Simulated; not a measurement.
# Br (Cmce): cell relaxations under several functionals

Wanted for Br (Cmce): cell relaxations under several functionals.

All numbers are computed with an electronic-structure code through its Python package. The levels of theory stand in the script.

## Step 1: The structure

It takes space group Cmce (No. 64, orthorhombic). Conventional cell: a = 6.726 Å, b = 4.645 Å, c = 8.702 Å, α = 90.00°, β = 90.00°, γ = 90.00°. Around Br (site symmetry m) lie 1 Br at 2.29 Å.

No structure file is read: the coordinates are typed or built in the script.

## Step 2: Script

br.py reads:

```python
'''Relaxed cell of Br under several functionals.'''

import dft as az
import numpy as np

def edges_and_angles(cell):
    cell = np.asarray(cell)
    a, b, c = np.linalg.norm(cell, axis=1)
    cosines = cell[1] @ cell[2] / (b * c), cell[0] @ cell[2] / (a * c), cell[0] @ cell[1] / (a * b)
    return (a, b, c, *np.degrees(np.arccos(cosines)))

xtal = (
    az.Lattice.of((3.36325, -2.32255, 0.0), (3.36325, 2.32255, 0.0), (0.0, 0.0, 8.7023))
    .atom('Br', (0.8651, 0.1349, 0.1099))
    .atom('Br', (0.6349, 0.3651, 0.6099))
    .atom('Br', (0.1349, 0.8651, 0.8901))
    .atom('Br', (0.3651, 0.6349, 0.3901))
)

model = (
    xtal.calculation()
    .basis(18 * az.Ha)
    .kpoints(5, 5, 2, center='gamma')
    .occupations('fixed')
    .scf(tolerance=1e-07)
    .relax(cell=True, force_tolerance=0.005, max_steps=60)
)

levels = [('pbesol', 'none'), ('pbe', 'd3bj'), ('pbe', 'none')]
print('level            a       b       c    alpha   beta  gamma  V/atom  steps')
for name, dispersion in levels:
    seen = []
    run = model.functional(name, dispersion=dispersion).session().plan()
    res = run.execute(on_event=lambda e: seen.append(e) if e['event'] == 'relax_step' else None)
    cell = res.lattice.cell_ang
    label = name if dispersion == 'none' else f'{name}+{dispersion}'
    print('{:13s} {:7.4f} {:7.4f} {:7.4f} {:6.2f} {:6.2f} {:6.2f}'.format(label, *edges_and_angles(cell)), f'{abs(np.linalg.det(cell)) / len(res.lattice.sites):7.3f} {len(seen):5d}')
```

## Step 3: The calls as engine input

The package turns the script's settings into the engine's input (first run):

```yaml
crystal:
  lattice:
    - [3.36325, -2.32255, 0.0]
    - [3.36325, 2.32255, 0.0]
    - [0.0, 0.0, 8.7023]
  atoms:
    - { symbol: Br, position: [0.8651, 0.1349, 0.1099] }
    - { symbol: Br, position: [0.6349, 0.3651, 0.6099] }
    - { symbol: Br, position: [0.1349, 0.8651, 0.8901] }
    - { symbol: Br, position: [0.3651, 0.6349, 0.3901] }
basis:
  ecutwfc: 489.804952427784
kpoints:
  mp_grid:
    grid: [5, 5, 2]
    shift: [0.0, 0.0, 0.0]
hamiltonian:
  xc: pbesol
  dispersion: none
scf:
  convergence:
    dr2_threshold: 1.0e-07
  occupations:
    method: fixed
relax:
  f_tol: 0.005
  max_steps: 60
  cell: {}
```

## Step 4: Launch

Command:

```
$ python br.py
```

Standard output:

```text
level            a       b       c    alpha   beta  gamma  V/atom  steps
DeckWarning: relax.cell: scf.convergence.dr2_threshold = 1e-7 eV (the SCF's general default) is looser than the 4e-10 eV advised for a relaxation that steers and ends on the stress (1e-10 eV for each atom of the cell: 4). What an SCF threshold leaves in a stress goes as its square root, and in the free energy as the threshold itself, and one threshold admits the most on a small cell: of the [...]
pbesol         4.1229  4.1229  8.5748  90.00  90.00  58.14  30.951    10
pbe+d3bj       4.0588  4.0588  8.5972  90.00  90.00  61.45  31.102     9
pbe            4.8456  4.8456  8.7251  90.00  90.00  52.31  40.531    15
```

(Warnings from the package without file and line, shortened.)

It took 65 s on 1 thread of Arm Neoverse V2, shared host; peak memory 0.48 GiB.

## Step 5: Inputs of later runs

The engine's inputs for the other runs:

Run 2, against run 1:

```diff
@@ -18,2 +18,2 @@
-  xc: pbesol
-  dispersion: none
+  xc: pbe
+  dispersion: d3bj
```

Run 3, against run 1:

```diff
@@ -18 +18 @@
-  xc: pbesol
+  xc: pbe
```

Lines on the test bed's own set-up are left out of the output.

## Step 6: Run by run

One row for each of the 3 runs:

```
run  functional  dispersion  energy (eV/atom)  final volume (Å³/atom)  gap on the mesh (eV)  SCF cycles in all  CPU time (s)
  1      pbesol        none        -2736.4717                   30.95                  1.20                 50            19
  2         pbe        d3bj        -2783.3860                   31.10                  1.32                 44            17
  3         pbe        none        -2783.1809                   40.53                  1.36                 74            28
```

Totals hang on method, basis and potentials, so only like runs compare.

## Step 7: How the relaxation of run 1 went

The steps of the relaxation:

| step | energy from step 1 (eV/cell) | largest force component (eV/Å) | pressure (GPa) | volume (Å³) |
| --- | --- | --- | --- | --- |
| 1 | 0.0000 | 0.6458 | 0.11 | 135.95 |
| 2 | -0.1440 | 0.2821 | 0.54 | 124.88 |
| 3 | -0.2073 | 0.1018 | 0.49 | 119.55 |
| 4 | -0.1605 | 0.2870 | -1.00 | 123.98 |
| 5 | -0.2245 | 0.0382 | 0.25 | 119.58 |
| 6 | -0.2323 | 0.0151 | 0.17 | 119.84 |
| 7 | -0.2350 | 0.0260 | -0.06 | 122.67 |
| 8 | -0.2356 | 0.0115 | 0.01 | 123.45 |
| 9 | -0.2356 | 0.0040 | 0.00 | 123.80 |
| 10 | -0.2355 | 0.0039 | 0.00 | 123.80 |

Step 1 is the start. Step 10 repeats the geometry before it on a plane-wave basis chosen anew for that cell, so its energy need not be comparable with the rows above. Step 4 was tried and not accepted.

Lengths and angles in the start's conventional setting:

|  | before | after | change |
| --- | --- | --- | --- |
| a (Å) | 6.726 | 7.207 | +7.1 % |
| b (Å) | 4.645 | 4.007 | -13.7 % |
| c (Å) | 8.702 | 8.575 | -1.5 % |
| volume (Å³/atom) | 33.99 | 30.95 | -8.9 % |
| shortest distance (Å) | 2.287 | 2.395 | +4.7 % |
| space group (0.01 Å) | Cmce | Cmce | same |

Forces and stress were held to the start's 8 operations: a distortion of lower symmetry was not tested.

## Step 8: The relaxation of run 3, step by step

The steps of the relaxation:

```csv
step,E - E(step 1) (eV/cell),largest force component (eV/Å),pressure (GPa),volume (Å³)
1,0.0000,0.7602,1.84,135.95
2,-0.1027,0.1540,0.42,139.81
3,-0.1448,0.0309,0.04,142.63
4,-0.1697,0.0493,-0.02,145.00
5,-0.1790,0.0151,0.43,146.23
6,-0.1850,0.0589,-0.07,151.40
7,-0.1870,0.0126,0.04,151.68
8,-0.1880,0.0074,0.03,153.82
9,-0.1881,0.0010,0.00,155.35
10,-0.1911,0.0011,0.03,155.35
11,-0.1919,0.0037,0.00,157.80
12,-0.1923,0.0054,0.03,160.88
13,-0.1922,0.0078,-0.04,162.77
14,-0.1923,0.0002,0.00,162.12
15,-0.1927,0.0002,0.00,162.12
```

Step 1 is the start. Steps 10, 15 each repeat the geometry before them on a plane-wave basis chosen anew, so the energy can jump there without any move.

Lengths and angles in the start's conventional setting:

|  | before | after | change |
| --- | --- | --- | --- |
| a (Å) | 6.726 | 8.699 | +29.3 % |
| b (Å) | 4.645 | 4.272 | -8.0 % |
| c (Å) | 8.702 | 8.725 | +0.3 % |
| volume (Å³/atom) | 33.99 | 40.53 | +19.2 % |
| shortest distance (Å) | 2.287 | 2.390 | +4.5 % |
| space group (0.01 Å) | Cmce | Cmce | same |

The run keeps the 8 symmetry operations of the start, so it could not have lowered the symmetry.

## Step 9: Summary of results

```
       quantity                                  value
  runs compared                                      3
 relaxed volume  30.95 (pbesol) to 40.53 Å³/atom (pbe)
gap on the mesh        1.20 (run 1) to 1.36 eV (run 3)
```

From smallest to largest: PBEsol (30.95 Å³ an atom, -8.9 % against the start), PBE+D3BJ (31.10 Å³ an atom, -8.5 % against the start) and PBE (40.53 Å³ an atom, +19.2 % against the start). The spread is 31.0 % in volume. In run 1, over 7 moves the cell shrank by 8.9 % in volume, and the space group stayed Cmce. In run 3, over 12 moves the cell grew by 19.2 % in volume, and the space group stayed Cmce. Edges and angles that the script prints are those of the cell as typed, here a primitive one.
